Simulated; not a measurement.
# CuO: magnetic states, part 3 of 4

The task, for CuO: compare magnetic states.

DFT r2SCAN+U, scalar-relativistic, plane waves, PAW. Earlier steps stand in the parts before.

### 4 Single point

File input.yaml:

```yaml
crystal:
  lattice:
    - [3.833939426, 0.0, 5.0580666287]
    - [0.0, 6.846, 0.0]
    - [-5.534060574, 0.0, 5.0580666287]
  atoms:
    - { symbol: Cu, position: [0.125, 0.125, 0.875], spin: -1.0 }
    - { symbol: Cu, position: [0.125, 0.625, 0.875], spin: -1.0 }
    - { symbol: Cu, position: [0.625, 0.125, 0.375], spin: -1.0 }
    - { symbol: Cu, position: [0.625, 0.625, 0.375], spin: -1.0 }
    - { symbol: Cu, position: [0.375, 0.375, 0.625], spin: -1.0 }
    - { symbol: Cu, position: [0.375, 0.875, 0.625], spin: -1.0 }
    - { symbol: Cu, position: [0.875, 0.375, 0.125], spin: -1.0 }
    - { symbol: Cu, position: [0.875, 0.875, 0.125], spin: -1.0 }
    - { symbol: Cu, position: [0.375, 0.375, 0.125], spin: 1.0 }
    - { symbol: Cu, position: [0.375, 0.875, 0.125], spin: -1.0 }
    - { symbol: Cu, position: [0.875, 0.375, 0.625], spin: 1.0 }
    - { symbol: Cu, position: [0.875, 0.875, 0.625], spin: -1.0 }
    - { symbol: Cu, position: [0.125, 0.125, 0.375], spin: 1.0 }
    - { symbol: Cu, position: [0.125, 0.625, 0.375], spin: 1.0 }
    - { symbol: Cu, position: [0.625, 0.125, 0.875], spin: 1.0 }
    - { symbol: Cu, position: [0.625, 0.625, 0.875], spin: 1.0 }
    - { symbol: O, position: [0.125, 0.2092, 0.125] }
    - { symbol: O, position: [0.125, 0.7092, 0.125] }
    - { symbol: O, position: [0.625, 0.2092, 0.625] }
    - { symbol: O, position: [0.625, 0.7092, 0.625] }
    - { symbol: O, position: [0.375, 0.4592, 0.875] }
    - { symbol: O, position: [0.375, 0.9592, 0.875] }
    - { symbol: O, position: [0.875, 0.4592, 0.375] }
    - { symbol: O, position: [0.875, 0.9592, 0.375] }
    - { symbol: O, position: [0.375, 0.2908, 0.375] }
    - { symbol: O, position: [0.375, 0.7908, 0.375] }
    - { symbol: O, position: [0.875, 0.2908, 0.875] }
    - { symbol: O, position: [0.875, 0.7908, 0.875] }
    - { symbol: O, position: [0.125, 0.0408, 0.625] }
    - { symbol: O, position: [0.125, 0.5408, 0.625] }
    - { symbol: O, position: [0.625, 0.0408, 0.125] }
    - { symbol: O, position: [0.625, 0.5408, 0.125] }
magnetization:
  spin_polarized: true
scf:
  occupations: { method: gaussian, width: 0.02 }
output:
  forces: true
  stress: true
  populations: true
hamiltonian:
  hubbard: { sites: [{ species: Cu, l: d, u_eff: 4.0 }] }
  xc: r2scan
kpoints:
  mp_grid: { grid: [3, 3, 3] }
```

Started as:

```
$ dft run input.yaml --threads 4 --pin off --max-ram 12288MiB --backend cpu --events-out ev --progress --plain --runs-dir out
```

Output:

```text
Warning: RAYON_NUM_THREADS=4 ignored (pool sized by the plan → 4); use --threads N
Cu: projections on atomic orbitals take those of the free atom [Ne] 3s2 3p6 3d10 4s1, of charge +0.00 (hamiltonian.pseudopotentials.projection_atoms); the dataset's partial waves leave at most 2.0e-6 of an orbital's norm unspanned inside its sphere
O: projections on atomic orbitals take those of the free atom [He] 2s2 2p4, of charge +0.00 (hamiltonian.pseudopotentials.projection_atoms); the dataset's partial waves leave at most 1.9e-8 of an orbital's norm unspanned inside its sphere
Engine: dft, aarch64-unknown-linux-gnu
Pseudopotentials: kind: paw
Pseudopotential: Cu, paw, valence charge 19, recommended cutoff 500 eV (meta_gga), Cu.paw
Pseudopotential: O, paw, valence charge 6, recommended cutoff 500 eV (meta_gga), O.paw
Functional definition: r2SCAN
  parameter k0 = 0.174
  parameter k1 = 0.065
  parameter a1 = 4.9479
  exchange = r2scan_x(k0 = k0, k1 = k1, a1 = a1)
  correlation = r2scan_c
Crystal: 32 atoms, lattice volume = 324.391 Å³
Basis set: ecut = 500 eV, 8249 PW (Γ), exchange–correlation on 192×200×240 points (64 copies of the dense FFT grid, shifted against one another)
Bands: 250, of which v1, the nominal top of the filled ones, is band 200 counted from 1 (199 counted from 0)
Symmetry: 4 space group operations
Space group: P-1 (ITA 2), of the structure as read, at distance tolerance 6.9e-5 Å
Magnetic group: BNS 2.4 (UNI 4), of the structure as read, at distance tolerance 6.9e-5 Å
k-points: 14 of 27
Non-local potential: Cu, projectors of the file, l = 0: 3, l = 1: 2, l = 2: 3, l = 3: 1
Non-local potential: O, projectors of the file, l = 0: 2, l = 1: 2, l = 2: 1
PAW form: soft (Blöchl's): semilocal exchange-correlation on the pseudo side does not see the compensation charge
PAW frozen core: Cu, regenerated for the run's functional (the file was generated under x = pbe(κ = 0.804, μ = 0.2195149727645171), c = pbe(β = 0.06672455060314922))
PAW frozen core: O, regenerated for the run's functional (the file was generated under x = pbe(κ = 0.804, μ = 0.2195149727645171), c = pbe(β = 0.06672455060314922))
PAW one-centre angular grid: Cu, 590 points (default); XC on 160 Gauss nodes
PAW one-centre angular grid: O, 302 points (default); XC on 160 Gauss nodes
Initial density: superposition of atomic densities (chi_scale 0.1, normalization cell, long waves kept (reshape's long-wave potential 0.00 eV rms))
Starting moments: Σ|m| = 16 μB on 16 of 32 sites
Initial wavefunctions: pseudopotential atomic-orbital guess
Functional: x = r2scan, c = r2scan; τ floored in thin density (d = 2e-4 eV/Å³)
iter 1 solved again at ethr=2.77e-3 eV; its pass at ethr=3.10e-3 eV (dr2=1.11e1 eV) is discarded
SCF iter   1: F=—  HF=-115156.035868 eV  |F-HF|=—  |Δ(HF+E_count)|=         —  Δρ=9.44e-2 (↑9.44e-2 ↓8.11e-2)  dr2=1.11e1  dr2_τ=2.19e-1  dr2_m=1.84e1  M=-1.335 μB ∫|m|=5.331 μB  β_m=0.30  ethr=2.77e-3  ⟨swp⟩=1.4  Hψ=30962  notcnv=0
preconditioner: auto → Kerker (q_TF=auto, 2.825 Å⁻¹)  [metal: Δε(μ)=0.002 eV  Ē_g=14.396 eV  σ=0.020 eV  W_gap=0.04  n_scr=124 (ndim 8)  ℏωp=34.0 eV  f_vac=0.000  D(μ)=14.83/eV (n_scr^D=128)]
spin=Collinear: Kerker preconditioning applied to the charge; magnetization (m = ρ↑ − ρ↓) channel mixes plain (no charge-response kernel on spin).
SCF iter   2: F=—  HF=-115158.283635 eV  |F-HF|=—  |Δ(HF+E_count)|=    2.25e0  Δρ=4.97e-2 (↑4.97e-2 ↓4.92e-2)  dr2=1.42e0  dr2_τ=1.11e-1  dr2_m=5.98e0  M=-1.751 μB ∫|m|=7.114 μB  β_m=0.30  ethr=2.77e-3  ⟨swp⟩=2.0  Hψ=10627  notcnv=0  κ⁻¹=1.0e0(r=1)
SCF iter   3: F=—  HF=-115161.391697 eV  |F-HF|=—  |Δ(HF+E_count)|=    3.11e0  Δρ=3.17e-2 (↑3.12e-2 ↓3.17e-2)  dr2=1.32e0  dr2_τ=3.99e-2  dr2_m=2.00e0  M=-2.145 μB ∫|m|=8.429 μB  β_m=0.30  ethr=3.55e-4  ⟨swp⟩=2.3  Hψ=10078  notcnv=0  defer=1172  κ⁻¹=4.9e-3(r=2)
SCF iter   4: F=—  HF=-115164.195534 eV  |F-HF|=—  |Δ(HF+E_count)|=    2.80e0  Δρ=1.60e-2 (↑1.60e-2 ↓1.59e-2)  dr2=1.88e-1  dr2_τ=1.50e-2  dr2_m=6.52e-1  M=-2.547 μB ∫|m|=9.497 μB  β_m=0.30  ethr=3.30e-4  ⟨swp⟩=3.0  Hψ=10063  notcnv=0  defer=1173  κ⁻¹=3.2e-3(r=3)
SCF iter   5: F=—  HF=-115165.353061 eV  |F-HF|=—  |Δ(HF+E_count)|=    1.16e0  Δρ=1.23e-2 (↑1.23e-2 ↓1.20e-2)  dr2=3.65e-1  dr2_τ=8.22e-3  dr2_m=3.40e-1  M=-3.080 μB ∫|m|=10.786 μB  β_m=0.30  ethr=4.69e-5  ⟨swp⟩=2.1  Hψ=12095  notcnv=0  defer=1176  κ⁻¹=1.7e-3(r=4)
SCF iter   6: F=—  HF=-115166.249595 eV  |F-HF|=—  |Δ(HF+E_count)|=   8.97e-1  Δρ=1.52e-2 (↑1.52e-2 ↓1.27e-2)  dr2=5.09e-1  dr2_τ=7.68e-3  dr2_m=4.53e-1  M=-3.574 μB ∫|m|=11.814 μB  β_m=1.00  ethr=4.69e-5  ⟨swp⟩=2.0  Hψ=9224  notcnv=0  defer=1176  κ⁻¹=4.7e-4(r=5)
SCF iter   7: F=—  HF=-115166.929661 eV  |F-HF|=—  |Δ(HF+E_count)|=   6.80e-1  Δρ=1.49e-2 (↑1.49e-2 ↓1.07e-2)  dr2=1.17e0  dr2_τ=4.86e-3  dr2_m=1.86e-1  M=-3.994 μB ∫|m|=13.017 μB  β_m=1.00  ethr=4.69e-5  ⟨swp⟩=2.1  Hψ=12056  notcnv=0  defer=1177  κ⁻¹=2.5e-4(r=6)
SCF iter   8: F=—  HF=-115167.450949 eV  |F-HF|=—  |Δ(HF+E_count)|=   5.21e-1  Δρ=1.38e-2 (↑1.38e-2 ↓1.11e-2)  dr2=1.54e0  dr2_τ=3.80e-3  dr2_m=4.50e-2  M=-4.000 μB ∫|m|=13.476 μB  β_m=1.00  ethr=4.69e-5  ⟨swp⟩=2.1  Hψ=12816  notcnv=0  defer=1202  κ⁻¹=1.7e-4(r=7)
SCF iter   9: F=—  HF=-115167.837745 eV  |F-HF|=—  |Δ(HF+E_count)|=   3.87e-1  Δρ=1.22e-2 (↑1.22e-2 ↓1.03e-2)  dr2=1.27e0  dr2_τ=3.72e-3  dr2_m=1.15e-2  M=-4.000 μB ∫|m|=13.675 μB  β_m=1.00  ethr=4.69e-5  ⟨swp⟩=3.0  Hψ=9789  notcnv=0  defer=1202  κ⁻¹=3.9e-5(r=8)
[... 4 lines left out ...]
spin-set hold released at iteration 12 (site moments contracting): the magnetisation degrees of freedom join the quasi-Newton model from the next iteration; the mixer history was flushed
[... 6 lines left out ...]
SCF iter  19: F=—  HF=-115168.490041 eV  |F-HF|=—  |Δ(HF+E_count)|=   2.09e-3  Δρ=1.81e-4 (↑1.81e-4 ↓1.53e-4)  dr2=2.82e-4  dr2_τ=2.52e-6  dr2_m=1.04e-5  M=-4.000 μB ∫|m|=14.113 μB  β_m=1.20  ethr=1.24e-6  ⟨swp⟩=2.0  Hψ=10422  notcnv=0  defer=1195  κ⁻¹=7.5e-6(r=7)
SCF iter  20: F=—  HF=-115168.489983 eV  |F-HF|=—  |Δ(HF+E_count)|=   5.73e-5  Δρ=9.83e-5 (↑9.83e-5 ↓9.60e-5)  dr2=8.30e-5  dr2_τ=5.95e-7  dr2_m=2.92e-7  M=-4.000 μB ∫|m|=14.110 μB  β_m=1.20  ethr=7.06e-8  ⟨swp⟩=2.0  Hψ=8994  notcnv=0  defer=1195  κ⁻¹=5.3e-6(r=8)
SCF iter  21: F=—  HF=-115168.489571 eV  |F-HF|=—  |Δ(HF+E_count)|=   4.13e-4  Δρ=9.54e-5 (↑9.54e-5 ↓7.17e-5)  dr2=5.00e-5  dr2_τ=2.65e-7  dr2_m=1.75e-6  M=-4.000 μB ∫|m|=14.112 μB  β_m=1.20  ethr=2.08e-8  ⟨swp⟩=2.0  Hψ=11779  notcnv=0  defer=1195  κ⁻¹=1.1e-5(r=8)
SCF iter  22: F=—  HF=-115168.489602 eV  |F-HF|=—  |Δ(HF+E_count)|=   3.16e-5  Δρ=4.33e-5 (↑4.33e-5 ↓3.81e-5)  dr2=1.67e-5  dr2_τ=1.25e-7  dr2_m=1.42e-7  M=-4.000 μB ∫|m|=14.113 μB  β_m=1.20  ethr=1.25e-8  ⟨swp⟩=2.0  Hψ=11321  notcnv=0  defer=1195  κ⁻¹=1.2e-5(r=8)
SCF iter  23: F=—  HF=-115168.489602 eV  |F-HF|=—  |Δ(HF+E_count)|=   1.49e-7  Δρ=2.26e-5 (↑2.26e-5 ↓1.84e-5)  dr2=7.40e-6  dr2_τ=3.23e-8  dr2_m=5.91e-8  M=-4.000 μB ∫|m|=14.113 μB  β_m=1.20  ethr=4.18e-9  ⟨swp⟩=2.0  Hψ=10139  notcnv=0  defer=1195  κ⁻¹=6.3e-6(r=8)
SCF iter  24: F=—  HF=-115168.489603 eV  |F-HF|=—  |Δ(HF+E_count)|=   2.55e-7  Δρ=1.13e-5 (↑1.13e-5 ↓1.07e-5)  dr2=2.88e-6  dr2_τ=1.25e-8  dr2_m=1.38e-8  M=-4.000 μB ∫|m|=14.113 μB  β_m=1.20  ethr=1.85e-9  ⟨swp⟩=2.0  Hψ=8742  notcnv=0  defer=1195  κ⁻¹=2.6e-5(r=8)
SCF iter  25: F=—  HF=-115168.489603 eV  |F-HF|=—  |Δ(HF+E_count)|=   1.35e-7  Δρ=8.17e-6 (↑7.96e-6 ↓8.17e-6)  dr2=9.45e-7  dr2_τ=5.59e-9  dr2_m=1.02e-8  M=-4.000 μB ∫|m|=14.113 μB  β_m=1.20  ethr=7.19e-10  ⟨swp⟩=2.1  Hψ=9039  notcnv=0  defer=1195  κ⁻¹=2.0e-5(r=8)
SCF iter  26: F=—  HF=-115168.489603 eV  |F-HF|=—  |Δ(HF+E_count)|=   8.65e-8  Δρ=5.95e-6 (↑5.78e-6 ↓5.95e-6)  dr2=4.23e-7  dr2_τ=2.15e-9  dr2_m=1.21e-9  M=-4.000 μB ∫|m|=14.113 μB  β_m=1.20  ethr=2.36e-10  ⟨swp⟩=2.0  Hψ=10185  notcnv=0  defer=1195  κ⁻¹=1.6e-5(r=8)
SCF iter  27: F=—  HF=-115168.489603 eV  |F-HF|=—  |Δ(HF+E_count)|=   1.41e-7  Δρ=4.65e-6 (↑4.28e-6 ↓4.65e-6)  dr2=2.14e-7  dr2_τ=1.15e-9  dr2_m=1.00e-9  M=-4.000 μB ∫|m|=14.113 μB  β_m=1.20  ethr=1.06e-10  ⟨swp⟩=2.0  Hψ=10276  notcnv=0  defer=1195  κ⁻¹=9.5e-5(r=8)
SCF iter  28: F=-115168.489603 eV  HF=-115168.489603 eV  |F-HF|=1.49e-8  |Δ(HF+E_count)|=   3.88e-8  Δρ=3.38e-6 (↑3.38e-6 ↓2.80e-6)  dr2=9.89e-8  dr2_τ=6.49e-10  dr2_m=1.49e-9  M=-4.000 μB ∫|m|=14.113 μB  ethr=2.50e-11  ⟨swp⟩=7.7  Hψ=31851  notcnv=0
SCF 1 converged in 28 iterations: F = -115168.489603 eV  dr2 = 9.89e-8
this state was not tested for a lower state beside it, because the mixer in use, unlike msr1, does not test its closes by its own steps (another_mixer; see scf.mixing.algorithm and scf.lower_state_search)
SCF converged after 28 iterations
Magnetization: -4.0000 μB (198.0000 up, 202.0000 down)
Absolute magnetization: 13.9460 μB (∫|ρ↑−ρ↓|, with the PAW one-centre terms)
Spin contamination: 5.3773 ħ² per cell (⟨S²⟩ above its minimum at these occupations)
Per-site moments (μB) at R_I (Å): [(-0.6506430525974122, 0.8047527440498596), (-0.6506430525974123, 0.8047527440498593), (-0.6506430525974123, 0.8047527440498596), (-0.6506430525974124, 0.8047527440498596), (-0.6551806961015593, 0.8047527440498596), (-0.6864165419814592, 0.8047527440498595), (-0.6551806961015593, 0.8047527440498596), (-0.6864165419814592, 0.8047527440498595), (0.6452045303358421, 0.8047527440498596), (-0.6885428570302866, 0.8047527440498595), (0.6452045303358421, 0.8047527440498596), (-0.6885428570302866, 0.8047527440498596), (0.6504962865452221, 0.8047527440498594), (0.6504962865452222, 0.8047527440498594), (0.6504962865452222, 0.8047527440498595), (0.6504962865452224, 0.8047527440498596), (-0.0032617783855452627, 0.8047527440498596), (-0.15665930898992733, 0.8047527440498595), (-0.0032617783855450797, 0.8047527440498597), (-0.15665930898992714, 0.8047527440498595), (-0.0017041553940057774, 0.80475274404986), (-0.14165179459773286, 0.8047527440498595), (-0.0017041553940056215, 0.8047527440498599), (-0.14165179459773306, 0.8047527440498594), (-0.0017041553940059225, 0.8047527440498596), (-0.14165179459773264, 0.8047527440498594), (-0.0017041553940056974, 0.8047527440498596), (-0.14165179459773272, 0.8047527440498593), (-0.15665930898992758, 0.8047527440498599), (-0.0032617783855454813, 0.8047527440498596), (-0.15665930898992733, 0.8047527440498599), (-0.0032617783855452224, 0.8047527440498596)]
Free energy (F): -115168.489603 eV
Harris-Foulkes:  -115168.489603 eV  (|F-HF|=1.49e-8)
Internal energy: -115168.489603 eV  (E = F + TS)
E sigma→0 (E₀):  -115168.489603 eV
Fermi energy:    11.992877 eV
--- Per-component energies (eV) ---
  E_band       = -7723.565144
  E_kinetic    = 7549.002424
  E_local      = -77315.860368  (includes V_loc(G=0)·N_el)
  E_nonlocal   = 7054.680866
  E_hartree    = 33492.019180
  E_xc         = -2496.660316
  E_vxc        = -3646.581828  (∫ρ·V_xc dr)
  E_hubbard    = 9.624926  (on-site DFT+U / exact-exchange correction)
  E_vhub       = -278.466617  (the Hubbard potential's part of the band-sum identity)
  E_paw        = -29345.498554  (= ΣΔE_a)
  E_vpaw       = -8312.372925  (= ΣTr[D̂ρ^β])
  E_aug_tail   = 0.019712  (compensation charges beyond the density's cutoff)
  E_vtau       = 241.976414  (kinetic-family band-sum trace: ∫τ·v_τ [+ j·A + Jᵃ·Aᵃ] dr)
  E_ewald      = -54110.488692
  E_core_change = -5.328782  (= ΣΔE_core)
  E_smearing   = -0.000000  (= −TS)
  E_closure    = 0.000000  (closes the sum)
  Σ components = -115168.489603   (vs F -115168.489603, Δ=0.00e0)
--- Forces (eV/Å), atoms counted from 1 ---
  atom   1  Cu     0.01455939    -0.03657725     0.00522859
  atom   2  Cu    -0.01455939     0.03657725    -0.00522859
  atom   3  Cu     0.01455939    -0.03657725     0.00522859
  atom   4  Cu    -0.01455939     0.03657725    -0.00522859
  atom   5  Cu     0.00000000     0.00000000     0.00000000
  atom   6  Cu     0.00000000     0.00000000     0.00000000
  atom   7  Cu     0.00000000     0.00000000     0.00000000
  atom   8  Cu     0.00000000     0.00000000     0.00000000
  atom   9  Cu     0.00000000     0.00000000     0.00000000
  atom  10  Cu     0.00000000     0.00000000     0.00000000
  atom  11  Cu     0.00000000     0.00000000     0.00000000
  atom  12  Cu     0.00000000     0.00000000     0.00000000
  atom  13  Cu     0.04383582     0.04458697    -0.00451589
  atom  14  Cu    -0.04383582    -0.04458697     0.00451589
  atom  15  Cu     0.04383582     0.04458697    -0.00451589
  atom  16  Cu    -0.04383582    -0.04458697     0.00451589
  atom  17  O     -0.02324172     0.02425759     0.02039667
  atom  18  O     -0.04205335    -0.07258619     0.04861479
  atom  19  O     -0.02324172     0.02425759     0.02039667
  atom  20  O     -0.04205335    -0.07258619     0.04861479
  atom  21  O      0.01696570     0.04947806     0.02283784
  atom  22  O      0.02303439     0.19092343     0.06630218
  atom  23  O      0.01696570     0.04947806     0.02283784
  atom  24  O      0.02303439     0.19092343     0.06630218
  atom  25  O     -0.01696570    -0.04947806    -0.02283784
  atom  26  O     -0.02303439    -0.19092343    -0.06630218
  atom  27  O     -0.01696570    -0.04947806    -0.02283784
  atom  28  O     -0.02303439    -0.19092343    -0.06630218
  atom  29  O      0.04205335     0.07258619    -0.04861479
  atom  30  O      0.02324172    -0.02425759    -0.02039667
  atom  31  O      0.04205335     0.07258619    -0.04861479
  atom  32  O      0.02324172    -0.02425759    -0.02039667
  max |Σ_I F_I| component: 2.78e-17 eV/Å
--- Stress (GPa, compression-positive) ---
       -0.091355       0.016084       0.165075
        0.016085       1.204650      -0.062782
        0.165188      -0.062768       1.248656
  P = ⅓ Tr σ = 0.7873 GPa (7.873 kbar)
--- Band table (eV; the first three rows and the last of 28) ---
  k-point 0 ↑: bands = ["-105.5521", "-105.5516", "-105.5512", "-105.5511", "-105.5200", "-105.5198", "-104.3537", "-104.3534", "-104.3031", "-104.3027", "-104.2911", "-104.2905", "-104.2902", "-104.2900", "-104.2880", "-104.2878", "-61.7674", "-61.7672", "-61.7671", "-61.7669", "-61.7394", "-61.7392", "-61.7383", "-61.7382", "-61.7330", "-61.7330", "-61.7047", "-61.7047", "-60.5343", "-60.5340", "-60.5335", "-60.5333", "-60.5076", "-60.5075", "-60.2367", "-60.2365", "-60.1914", "-60.1913", "-60.1790", "-60.1787", "-60.1689", "-60.1682", "-60.1632", "-60.1631", "-60.1523", "-60.1509", "-60.1508", "-60.1503", "-60.1469", "-60.1460", "-60.1394", "-60.1387", "-60.1379", "-60.1368", "-60.1367", "-60.1355", "-60.1307", "-60.1297", "-60.1285", "-60.1285", "-60.1278", "-60.1271", "-60.1179", "-60.1178", "-8.7392", "-7.9926", "-7.9720", "-7.9072", "-7.8140", "-7.7685", "-7.6570", "-7.6308", "-7.5575", "-7.3929", "-7.3881", "-7.3833", "-7.3629", "-7.2582", "-7.1422", "-6.9741", "3.1847", "3.8043", "3.8609", "3.9982", "4.0318", "4.1803", "4.2549", "4.2691", "4.3818", "4.4339", "4.5704", "4.6851", "4.9709", "5.0322", "5.2638", "5.2840", "5.3282", "5.3413", "5.3832", "5.4512", "5.5794", "5.5867", "5.6151", "5.7483", "5.7598", "5.7864", "5.8173", "5.8214", "5.9156", "5.9294", "5.9579", "5.9892", "6.0198", "6.0259", "6.2216", "6.3463", "6.3973", "6.4279", "6.4469", "6.5419", "6.5801", "6.6760", "6.7081", "6.7608", "6.8053", "6.8230", "6.8335", "6.8435", "6.8534", "6.8945", "6.9055", "6.9580", "6.9659", "6.9734", "7.0380", "7.0626", "7.1172", "7.1338", "7.1700", "7.2219", "7.2931", "7.3057", "7.3501", "7.4095", "7.4250", "7.4354", "7.4457", "7.4735", "7.5056", "7.5065", "7.5406", "7.5577", "7.5890", "7.6042", "7.6458", "7.6913", "7.7677", "7.8381", "7.8713", "8.0163", "8.1235", "8.2583", "8.2740", "8.2811", "8.3180", "8.4045", "8.4308", "8.5550", "8.5940", "8.6753", "8.6864", "8.7110", "8.7287", "8.8337", "8.8766", "8.8979", "8.9435", "9.0031", "9.0353", "9.0377", "9.0632", "9.1392", "9.1597", "9.1657", "9.1761", "9.2129", "9.2147", "9.2891", "9.3279", "9.4130", "9.6170", "9.7182", "10.2250", "10.3196", "10.4075", "10.4713", "11.0362", "11.0581", "12.6958", "12.7231", "12.7920", "13.0546", "13.4585", "13.4642", "13.5687", "13.7737", "13.8472", "13.9629", "14.2563", "15.7410", "17.6235", "17.7050", "17.7143", "17.8019", "18.0051", "18.0163", "18.0541", "18.0666", "18.6193", "18.7472", "18.7669", "19.0633", "19.1831", "19.5853", "20.7400", "20.7776", "20.8756", "20.9960", "21.2435", "21.3229", "22.0741", "22.0889", "22.5683", "22.5749", "22.8144", "22.8577", "22.9584", "23.1101", "23.1254", "23.8761", "24.4753", "24.4926", "25.0155", "25.0379", "25.3450", "25.6578", "25.6929", "25.8185", "25.8275", "26.0099"]
[... 3 lines left out ...]
Occupation matrices written to <dir>
--- Löwdin populations: 32 sites ---
  site symbol       q [e]    m [muB]
     0     Cu     17.8608    -0.5859
     1     Cu     17.8608    -0.5859
     2     Cu     17.8608    -0.5859
     3     Cu     17.8608    -0.5859
     4     Cu     17.8578    -0.5913
     5     Cu     17.8452    -0.6188
     6     Cu     17.8578    -0.5913
     7     Cu     17.8452    -0.6188
     8     Cu     17.8600     0.5846
     9     Cu     17.8537    -0.6161
    10     Cu     17.8600     0.5846
    11     Cu     17.8537    -0.6161
    12     Cu     17.8564     0.5912
    13     Cu     17.8564     0.5912
    14     Cu     17.8564     0.5912
    15     Cu     17.8564     0.5912
    16      O      7.0185    -0.0032
    17      O      7.0216    -0.1989
    18      O      7.0185    -0.0032
    19      O      7.0216    -0.1989
    20      O      7.0188    -0.0012
    21      O      7.0237    -0.1771
    22      O      7.0188    -0.0012
    23      O      7.0237    -0.1771
    24      O      7.0188    -0.0012
    25      O      7.0237    -0.1771
    26      O      7.0188    -0.0012
    27      O      7.0237    -0.1771
    28      O      7.0216    -0.1989
    29      O      7.0185    -0.0032
    30      O      7.0216    -0.1989
    31      O      7.0185    -0.0032
  spilling = 0.004918 (of n_electrons = 400.000000)
```

Wall time 5 min (4 threads of Arm Neoverse V1, shared host); peak memory 4.4 GiB.

Per atom:

```
atom  moment in the atom's sphere (μB)  Löwdin electrons
 Cu1                             -0.65             17.86
 Cu2                             -0.65             17.86
 Cu3                             -0.65             17.86
 Cu4                             -0.65             17.86
 Cu5                             -0.66             17.86
 Cu6                             -0.69             17.85
 Cu7                             -0.66             17.86
 Cu8                             -0.69             17.85
 Cu9                              0.65             17.86
Cu10                             -0.69             17.85
Cu11                              0.65             17.86
Cu12                             -0.69             17.85
Cu13                              0.65             17.86
Cu14                              0.65             17.86
Cu15                              0.65             17.86
Cu16                              0.65             17.86
 O17                              0.00              7.02
 O18                             -0.16              7.02
 O19                              0.00              7.02
 O20                             -0.16              7.02
 O21                              0.00              7.02
 O22                             -0.14              7.02
 O23                              0.00              7.02
 O24                             -0.14              7.02
 O25                              0.00              7.02
 O26                             -0.14              7.02
 O27                              0.00              7.02
 O28                             -0.14              7.02
 O29                             -0.16              7.02
 O30                              0.00              7.02
 O31                             -0.16              7.02
 O32                              0.00              7.02
```

The Löwdin counts miss 1.97 of the 400 electrons, which the atomic orbitals do not span, so they are no charges.

(Continued in part 4 of 4.)
